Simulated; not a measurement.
**WHO+ (quintet): correlated methods under varied settings**

What do other methods and options give for WHO+ (quintet) at this geometry, and how long do they take?

Computed with an electronic-structure code, Gaussian basis. Level: the settings change from run to run.

22 further runs of the same task are left out: 4 for a known fault of the program, 6 that didn't finish, 12 set aside as unsound or not needed. Runs told in other sessions of the task aren't counted.

## Step 1: The geometry

The geometry is a PBE0/def2-TZVP stationary point (not a proven minimum) of the parent state, kept for this charge and spin. No spin-orbit coupling is included. Elements past krypton take def2 core potentials.

3 atoms, charge 1, spin multiplicity 5.

Atoms are counted from 1 here; the program's logs count them from 0.

Bond lengths: W1–O2 1.921 Å, O2–H3 0.962 Å. Angles: W1–O2–H3 119.2°.

Geometry (Å):

```
W     0.0000    0.0056    0.1650
O     0.0000   -0.1081   -1.7528
H     0.0000    0.7024   -2.2712
```

## Step 2: HF (ROHF)/def2-SVP

in.yaml reads:

```yaml
crystal:
  periodic: [false, false, false]
  atoms:
    - {symbol: W, position_ang: [0.000000, 0.005553, 0.165001]}
    - {symbol: O, position_ang: [0.000000, -0.108057, -1.752846]}
    - {symbol: H, position_ang: [0.000000, 0.702391, -2.271247]}
basis:
  gaussian: {orbitals: def2-SVP, fitting: {mean_field: def2-universal-jkfit}}
total_charge: 1
magnetization: {spin_polarized: false, initial_magnetization: 4}
hamiltonian: {xc: hf}
output: {forces: true, orbitals: {seedname: orbitals}}
```

Launch:

```bash
dft run in.yaml --threads 1 --pin off --events-out ev --progress --plain --max-ram 2393MiB
```

Output:

```text
Functional definition: HF
  name "HF"
  cite "Fock, Z. Phys. 61, 126 (1930) doi:10.1007/BF01340294"
  parent pbe
  exchange = exact_x
  correlation = 0
322 factors; integrals over basis functions are off by at most 1.7e-1 eV
mean field evaluation 1: about -3841.0492 eV, gradient 6.5e1 eV
mean field evaluation 2: about -3800.5361 eV, gradient 1.2e2 eV
mean field evaluation 4: about -3850.0843 eV, gradient 8.6e0 eV
mean field evaluation 8: about -3850.3142 eV, gradient 5.2e-3 eV
mean field evaluation 16: about -3844.3163 eV, gradient 2.4e1 eV
mean field evaluation 32: about -3850.1911 eV, gradient 4.5e-1 eV
mean field evaluation 64: about -3850.3085 eV, gradient 3.2e-1 eV
mean field evaluation 96: about -3849.8273 eV, gradient 1.4e0 eV
mean field evaluation 128: about -3845.6468 eV, gradient 9.9e-1 eV
mean field evaluation 160: about -3845.2073 eV, gradient 2.5e0 eV
mean field evaluation 192: about -3800.5152 eV, gradient 1.2e2 eV
mean field evaluation 224: about -3839.0122 eV, gradient 9.0e0 eV
mean field -3850.31422538 eV, -141.4964379460 hartree, gradient 2.1e-5 eV, S^2 6.000000; 4 other end points of the search recorded, 0 dependent functions left out
the calculation of the forces begins
reference -3850.31422538 eV, -141.4964379460 hartree; 13, 9 occupied and 38, 42 virtual orbitals, 322 factors
Total energy: -3850.31422538 eV, -141.4964379460 hartree
Atom 0 at     0.000000     0.005553     0.165001 Å, force    -0.000000    -0.315218    -2.566092 eV/Å
Atom 1 at     0.000000    -0.108057    -1.752846 Å, force     0.000000     0.883427     2.588848 eV/Å
Atom 2 at     0.000000     0.702391    -2.271247 Å, force    -0.000000    -0.568209    -0.022756 eV/Å
Dipole moment:    -0.000000     0.330964     0.701228 e Å
```

Wall time 1.4 s (1 thread of Arm Neoverse V2, shared host).

## Step 3: CCSD on ROHF/def2-SVP

in.yaml reads:

```yaml
crystal:
  periodic: [false, false, false]
  atoms:
    - {symbol: W, position_ang: [0.000000, 0.005553, 0.165001]}
    - {symbol: O, position_ang: [0.000000, -0.108057, -1.752846]}
    - {symbol: H, position_ang: [0.000000, 0.702391, -2.271247]}
basis:
  gaussian: {orbitals: def2-SVP}
total_charge: 1
magnetization: {spin_polarized: false, initial_magnetization: 4}
correlation: {method: ccsd, electrons: outside_noble_gas}
output: {forces: true}
```

Same command.

Output:

```text
Functional definition: HF
  name "HF"
  cite "Fock, Z. Phys. 61, 126 (1930) doi:10.1007/BF01340294"
  parent pbe
  exchange = exact_x
  correlation = 0
498 factors; integrals over basis functions are off by at most 7.7e-4 eV
mean field evaluation 1: about -3841.0444 eV, gradient 6.5e1 eV
mean field evaluation 2: about -3841.0497 eV, gradient 6.5e1 eV
mean field evaluation 4: about -3848.6419 eV, gradient 2.3e1 eV
mean field evaluation 8: about -3850.3141 eV, gradient 4.9e-1 eV
mean field evaluation 16: about -3849.3457 eV, gradient 5.0e0 eV
mean field evaluation 32: about -3849.9593 eV, gradient 6.2e-1 eV
mean field evaluation 64: about -3849.9281 eV, gradient 1.1e-1 eV
mean field evaluation 96: about -3850.3083 eV, gradient 5.0e-1 eV
mean field evaluation 128: about -3845.9264 eV, gradient 1.9e0 eV
mean field evaluation 160: about -3849.9041 eV, gradient 3.0e-1 eV
mean field evaluation 192: about -3849.9281 eV, gradient 5.9e-4 eV
mean field evaluation 224: about -3849.4505 eV, gradient 3.6e-2 eV
mean field evaluation 256: about -3848.0308 eV, gradient 1.1e-1 eV
mean field evaluation 288: about -3845.9714 eV, gradient 5.8e-2 eV
mean field evaluation 320: about -3844.1690 eV, gradient 2.2e1 eV
mean field evaluation 352: about -3846.6011 eV, gradient 4.2e-1 eV
mean field evaluation 384: about -3845.4113 eV, gradient 9.3e-1 eV
mean field evaluation 416: about -3845.4280 eV, gradient 4.5e-1 eV
mean field evaluation 448: about -3845.3143 eV, gradient 1.3e0 eV
mean field evaluation 480: about -3846.1876 eV, gradient 5.3e0 eV
mean field evaluation 512: about -3848.2891 eV, gradient 6.7e0 eV
mean field evaluation 544: about -3845.9600 eV, gradient 2.6e-1 eV
mean field evaluation 576: about -3845.7476 eV, gradient 1.0e-1 eV
mean field evaluation 608: about -3845.2649 eV, gradient 4.5e-1 eV
mean field evaluation 640: about -3844.5175 eV, gradient 1.1e1 eV
mean field evaluation 672: about -3844.7865 eV, gradient 2.0e-2 eV
mean field evaluation 704: about -3845.4456 eV, gradient 3.8e-3 eV
mean field evaluation 736: about -3844.8817 eV, gradient 6.0e-1 eV
mean field evaluation 768: about -3845.4403 eV, gradient 1.7e-2 eV
mean field evaluation 800: about -3844.6286 eV, gradient 3.7e0 eV
mean field evaluation 832: about -3844.7655 eV, gradient 7.1e-2 eV
mean field evaluation 864: about -3844.4247 eV, gradient 2.0e-1 eV
mean field evaluation 896: about -3844.3793 eV, gradient 2.0e-1 eV
mean field evaluation 928: about -3850.3159 eV, gradient 1.2e-2 eV
mean field evaluation 960: about -3849.4002 eV, gradient 9.9e-3 eV
mean field evaluation 992: about -3849.4514 eV, gradient 2.3e-4 eV
mean field evaluation 1024: about -3849.3619 eV, gradient 3.7e-1 eV
mean field evaluation 1056: about -3849.9175 eV, gradient 6.4e-2 eV
mean field -3850.31591502 eV, -141.4965000393 hartree, gradient 7.3e-6 eV, S^2 6.000000; 17 other end points of the search recorded, 0 dependent functions left out
mean field evaluation 1088: about -3849.9397 eV, gradient 4.9e0 eV
mean field evaluation 1120: about -3849.9649 eV, gradient 5.5e0 eV
mean field evaluation 1152: about -3846.5888 eV, gradient 4.8e0 eV
determinant -3850.31591502 eV, -141.4965000393 hartree, with singles and doubles -3857.76925486 eV, -141.7704052263 hartree
determinant -3849.92805143 eV, -141.4822463150 hartree, with singles and doubles -3857.22488212 eV, -141.7503998971 hartree
determinant -3849.45139350 eV, -141.4647294593 hartree, with singles and doubles -3856.62405149 eV, -141.7283197786 hartree
determinant -3849.40016460 eV, -141.4628468317 hartree, with singles and doubles -3856.61237701 eV, -141.7278907493 hartree
determinant -3849.35985307 eV, -141.4613654104 hartree, with singles and doubles -3856.54054564 eV, -141.7252509951 hartree
determinant -3848.03503628 eV, -141.4126792916 hartree, with singles and doubles -3855.35225285 eV, -141.6815820406 hartree
determinant -3847.09728788 eV, -141.3782176734 hartree, with singles and doubles -3854.43860014 eV, -141.6480059227 hartree
determinant -3850.31591502 eV, -141.4965000393 hartree, with singles and doubles -3857.77782981 eV, -141.7707203498 hartree
determinant -3849.92805143 eV, -141.4822463150 hartree, with singles and doubles -3857.23120854 eV, -141.7506323885 hartree
5 core orbitals not correlated: weight in the atoms' cores, before any rotation towards them, 0.992 or more for the frozen orbitals, at most 0.006 for the correlated occupied ones
reference -3850.31591502 eV, -141.4965000393 hartree; 8, 4 occupied and 38, 42 virtual orbitals, 498 factors
second order -7.17514504 eV of doubles, -0.02623035 eV of singles
cycle   1  -7.46191346 eV  change    1.3e-6 eV  update   4.0e-6
cycle   2  -7.46191502 eV  change   -1.6e-6 eV  update   3.1e-6
cycle   3  -7.46191652 eV  change   -1.5e-6 eV  update   2.3e-6
cycle   4  -7.46191672 eV  change   -2.0e-7 eV  update   9.5e-7
cycle   5  -7.46191710 eV  change   -3.8e-7 eV  update   6.2e-7
cycle   6  -7.46191681 eV  change    2.9e-7 eV  update   3.9e-7
cycle   7  -7.46191687 eV  change   -6.2e-8 eV  update   3.0e-7
cycle   8  -7.46191677 eV  change    1.0e-7 eV  update   2.0e-7
cycle   9  -7.46191681 eV  change   -3.9e-8 eV  update   1.3e-7
the calculation of the forces begins
Total energy: -3857.77783183 eV, -141.7707204240 hartree
Atom 0 at     0.000000     0.005553     0.165001 Å, force     0.000000    -0.209483    -2.454731 eV/Å
Atom 1 at     0.000000    -0.108057    -1.752846 Å, force     0.000000    -0.372850     2.978832 eV/Å
Atom 2 at     0.000000     0.702391    -2.271247 Å, force     0.000000     0.582333    -0.524101 eV/Å
Dipole moment:    -0.000000     0.299916     0.425593 e Å
```

It took 14 s on 1 thread of Arm Neoverse V2, shared host.

From the report: correlation -7.4619 eV; T1 0.044; largest double amplitude 0.04.

## Step 4: CCSD(T) on ROHF/def2-SVP

Changes to in.yaml since step 3:

```diff
@@ -10,3 +10,4 @@
 magnetization: {spin_polarized: false, initial_magnetization: 4}
-correlation: {method: ccsd, electrons: outside_noble_gas}
-output: {forces: true}
+hamiltonian: {pseudopotentials: {relativity: none}}
+correlation: {method: ccsd_t, electrons: all}
+scf: {lower_state_search: off}
```

The command is unchanged.

Output:

```text
Functional definition: HF
  name "HF"
  cite "Fock, Z. Phys. 61, 126 (1930) doi:10.1007/BF01340294"
  parent pbe
  exchange = exact_x
  correlation = 0
these checks for a lower state are left out or cut short: stability, starts, cluster_reference, orbital_swaps, neighbouring_geometries, increment
498 factors; integrals over basis functions are off by at most 7.7e-4 eV
mean field evaluation 1: about -3841.0444 eV, gradient 6.5e1 eV
mean field evaluation 2: about -3841.0497 eV, gradient 6.5e1 eV
mean field evaluation 4: about -3848.6419 eV, gradient 2.3e1 eV
mean field evaluation 8: about -3850.3141 eV, gradient 4.9e-1 eV
mean field evaluation 16: about -3850.3159 eV, gradient 7.3e-6 eV
mean field -3850.31591502 eV, -141.4965000393 hartree, gradient 7.3e-6 eV, S^2 6.000000; 0 other end points of the search recorded, 0 dependent functions left out
reference -3850.31591502 eV, -141.4965000393 hartree; 13, 9 occupied and 38, 42 virtual orbitals, 498 factors
second order -10.52845869 eV of doubles, -0.11398465 eV of singles
cycle   1  -10.24378270 eV  change    4.0e-1 eV  update   1.5e-1
cycle   2  -10.60966377 eV  change   -3.7e-1 eV  update   6.9e-2
cycle   3  -10.75395007 eV  change   -1.4e-1 eV  update   4.1e-2
cycle   4  -10.76947257 eV  change   -1.6e-2 eV  update   1.7e-2
cycle   5  -10.76606680 eV  change    3.4e-3 eV  update   8.1e-3
cycle   6  -10.77036590 eV  change   -4.3e-3 eV  update   4.0e-3
cycle   7  -10.77277756 eV  change   -2.4e-3 eV  update   1.8e-3
cycle   8  -10.77354817 eV  change   -7.7e-4 eV  update   9.9e-4
cycle   9  -10.77361471 eV  change   -6.7e-5 eV  update   5.7e-4
cycle  10  -10.77360695 eV  change    7.8e-6 eV  update   3.5e-4
cycle  11  -10.77341535 eV  change    1.9e-4 eV  update   2.5e-4
cycle  12  -10.77353413 eV  change   -1.2e-4 eV  update   1.7e-4
cycle  13  -10.77346521 eV  change    6.9e-5 eV  update   1.2e-4
cycle  14  -10.77352362 eV  change   -5.8e-5 eV  update   8.6e-5
cycle  15  -10.77356028 eV  change   -3.7e-5 eV  update   5.7e-5
cycle  16  -10.77356459 eV  change   -4.3e-6 eV  update   3.5e-5
cycle  17  -10.77355920 eV  change    5.4e-6 eV  update   2.3e-5
perturbative correction -0.38041369 eV, -0.0139799452 hartree
Total energy: -3861.46988791 eV, -141.9064009825 hartree
Checks for a lower state left out: stability, starts, cluster_reference, orbital_swaps, neighbouring_geometries, increment
```

It took 3.2 s on 1 thread of Arm Neoverse V2, shared host.

From the report: correlation -11.1540 eV; T1 0.034; largest double amplitude 0.04.

## Step 5: CCSD on UHF/def2-SVP

in.yaml reads:

```yaml
crystal:
  periodic: [false, false, false]
  atoms:
    - {symbol: W, position_ang: [0.000000, 0.005553, 0.165001]}
    - {symbol: O, position_ang: [0.000000, -0.108057, -1.752846]}
    - {symbol: H, position_ang: [0.000000, 0.702391, -2.271247]}
basis:
  gaussian: {orbitals: def2-SVP}
total_charge: 1
magnetization: {spin_polarized: true, initial_magnetization: 4}
correlation: {method: ccsd, electrons: outside_noble_gas}
```

Launched as before.

Output:

```text
Functional definition: HF
  name "HF"
  cite "Fock, Z. Phys. 61, 126 (1930) doi:10.1007/BF01340294"
  parent pbe
  exchange = exact_x
  correlation = 0
498 factors; integrals over basis functions are off by at most 7.7e-4 eV
mean field evaluation 1: about -3841.4670 eV, gradient 4.6e1 eV
mean field evaluation 2: about -3841.4729 eV, gradient 4.6e1 eV
mean field evaluation 4: about -3850.0947 eV, gradient 5.0e0 eV
mean field evaluation 8: about -3850.4934 eV, gradient 4.0e-1 eV
mean field evaluation 16: about -3850.5130 eV, gradient 2.3e-6 eV
mean field evaluation 32: about -3850.4931 eV, gradient 2.3e-1 eV
mean field evaluation 64: about -3850.1048 eV, gradient 1.0e-1 eV
mean field evaluation 96: about -3850.4612 eV, gradient 2.1e0 eV
mean field evaluation 128: about -3849.7580 eV, gradient 1.8e0 eV
mean field evaluation 160: about -3845.2866 eV, gradient 1.4e0 eV
mean field evaluation 192: about -3850.1046 eV, gradient 3.3e-2 eV
mean field evaluation 224: about -3849.2631 eV, gradient 4.8e0 eV
mean field evaluation 256: about -3849.6102 eV, gradient 1.4e0 eV
mean field evaluation 288: about -3849.6274 eV, gradient 4.1e-1 eV
mean field evaluation 320: about -3846.1689 eV, gradient 1.2e-1 eV
mean field evaluation 352: about -3847.1281 eV, gradient 2.4e0 eV
mean field evaluation 384: about -3848.2062 eV, gradient 8.2e-4 eV
mean field evaluation 416: about -3847.3307 eV, gradient 1.9e-3 eV
mean field evaluation 448: about -3847.1289 eV, gradient 2.6e-4 eV
mean field evaluation 480: about -3847.4752 eV, gradient 1.1e-1 eV
mean field evaluation 512: about -3846.4591 eV, gradient 4.6e-2 eV
mean field evaluation 544: about -3846.2355 eV, gradient 2.3e-3 eV
mean field evaluation 576: about -3846.2808 eV, gradient 1.1e0 eV
mean field evaluation 608: about -3846.2260 eV, gradient 1.5e-1 eV
mean field evaluation 640: about -3846.2176 eV, gradient 1.2e-1 eV
mean field evaluation 672: about -3846.0982 eV, gradient 1.3e-1 eV
mean field evaluation 704: about -3846.0643 eV, gradient 2.2e-2 eV
mean field evaluation 736: about -3845.8952 eV, gradient 3.2e-1 eV
mean field evaluation 768: about -3845.6722 eV, gradient 8.7e-2 eV
mean field evaluation 800: about -3845.4397 eV, gradient 1.8e-2 eV
mean field evaluation 832: about -3845.6676 eV, gradient 7.7e-3 eV
mean field evaluation 864: about -3845.6821 eV, gradient 3.8e-1 eV
mean field evaluation 896: about -3845.3160 eV, gradient 9.2e-1 eV
mean field evaluation 928: about -3847.1289 eV, gradient 2.6e-4 eV
mean field -3850.51298203 eV, -141.5037421181 hartree, gradient 2.3e-6 eV, S^2 6.046305; 20 other end points of the search recorded, 0 dependent functions left out
determinant -3850.51298203 eV, -141.5037421181 hartree, with singles and doubles -3857.86932500 eV, -141.7740827360 hartree
determinant -3850.10497006 eV, -141.4887479548 hartree, with singles and doubles -3857.32070657 eV, -141.7539213805 hartree
determinant -3849.62231955 eV, -141.4710108759 hartree, with singles and doubles -3856.73947232 eV, -141.7325614157 hartree
determinant -3849.57873644 eV, -141.4694092258 hartree, with singles and doubles -3856.71134366 eV, -141.7315277068 hartree
determinant -3848.20623397 eV, -141.4189706904 hartree, with singles and doubles -3855.44831295 eV, -141.6851121843 hartree
determinant -3847.47605644 eV, -141.3921371613 hartree, with singles and doubles -3854.63004710 eV, -141.6550414687 hartree
determinant -3847.33069272 eV, -141.3867951432 hartree, with singles and doubles -3854.53081385 eV, -141.6513947142 hartree
determinant -3847.12886441 eV, -141.3793780894 hartree, with singles and doubles -3854.38942729 eV, -141.6461988539 hartree
determinant -3850.51298203 eV, -141.5037421181 hartree, with singles and doubles -3857.87417603 eV, -141.7742610081 hartree
determinant -3850.10497006 eV, -141.4887479548 hartree, with singles and doubles -3857.32573026 eV, -141.7541059977 hartree
5 core orbitals not correlated: weight in the atoms' cores, before any rotation towards them, 0.991 or more for the frozen orbitals, at most 0.007 for the correlated occupied ones
reference -3850.51298203 eV, -141.5037421181 hartree; 8, 4 occupied and 38, 42 virtual orbitals, 498 factors
second order -7.15699312 eV of doubles, -0.00000000 eV of singles
cycle   1  -7.36119280 eV  change    1.2e-6 eV  update   4.8e-6
Total energy: -3857.87417483 eV, -141.7742609640 hartree
```

Run time: 12 s. Hardware: 1 thread of Arm Neoverse V2, shared host.

From the report: ⟨S²⟩ of the determinant 6.046 (pure quintet: 6.00); correlation -7.3612 eV; T1 0.034; largest double amplitude 0.04.

## Step 6: MP2 on ROHF/def2-SVP

Changes to in.yaml since step 5:

```diff
@@ -9,3 +9,4 @@
 total_charge: 1
-magnetization: {spin_polarized: true, initial_magnetization: 4}
-correlation: {method: ccsd, electrons: outside_noble_gas}
+magnetization: {spin_polarized: false, initial_magnetization: 4}
+correlation: {method: mp2, electrons: valence}
+scf: {lower_state_search: full}
```

Same command.

Output:

```text
Functional definition: HF
  name "HF"
  cite "Fock, Z. Phys. 61, 126 (1930) doi:10.1007/BF01340294"
  parent pbe
  exchange = exact_x
  correlation = 0
498 factors; integrals over basis functions are off by at most 7.7e-4 eV
mean field evaluation 1: about -3841.0444 eV, gradient 6.5e1 eV
mean field evaluation 2: about -3841.0497 eV, gradient 6.5e1 eV
mean field evaluation 4: about -3848.6419 eV, gradient 2.3e1 eV
mean field evaluation 8: about -3850.3141 eV, gradient 4.9e-1 eV
mean field evaluation 16: about -3848.1933 eV, gradient 1.1e1 eV
mean field evaluation 32: about -3849.9255 eV, gradient 1.2e-1 eV
mean field evaluation 64: about -3850.3044 eV, gradient 1.4e0 eV
mean field evaluation 96: about -3849.9281 eV, gradient 1.8e-4 eV
mean field evaluation 128: about -3844.3545 eV, gradient 1.0e0 eV
mean field evaluation 160: about -3786.6250 eV, gradient 2.7e2 eV
mean field evaluation 192: about -3849.1965 eV, gradient 3.4e0 eV
mean field evaluation 224: about -3850.2828 eV, gradient 5.6e-1 eV
mean field evaluation 256: about -3849.6992 eV, gradient 6.2e0 eV
mean field evaluation 288: about -3838.9452 eV, gradient 6.0e1 eV
mean field -3850.31591502 eV, -141.4965000393 hartree, gradient 7.3e-6 eV, S^2 6.000000; 18 other end points of the search recorded, 0 dependent functions left out
mean field evaluation 320: about -3850.3990 eV, gradient 6.2e-1 eV
mean field evaluation 352: about -3850.5060 eV, gradient 2.0e-1 eV
mean field evaluation 384: about -3845.3660 eV, gradient 1.2e0 eV
1 core orbitals not correlated: weight in the atoms' cores, before any rotation towards them, 1.000 or more for the frozen orbitals, at most 0.000 for the correlated occupied ones
reference -3850.31591502 eV, -141.4965000393 hartree; 12, 8 occupied and 38, 42 virtual orbitals, 498 factors
second order -10.46399804 eV of doubles, -0.11398411 eV of singles
Total energy: -3860.89389718 eV, -141.8852337134 hartree
```

It took 3.1 s on 1 thread of Arm Neoverse V2, shared host.

(Continued in part 2 of 2.)
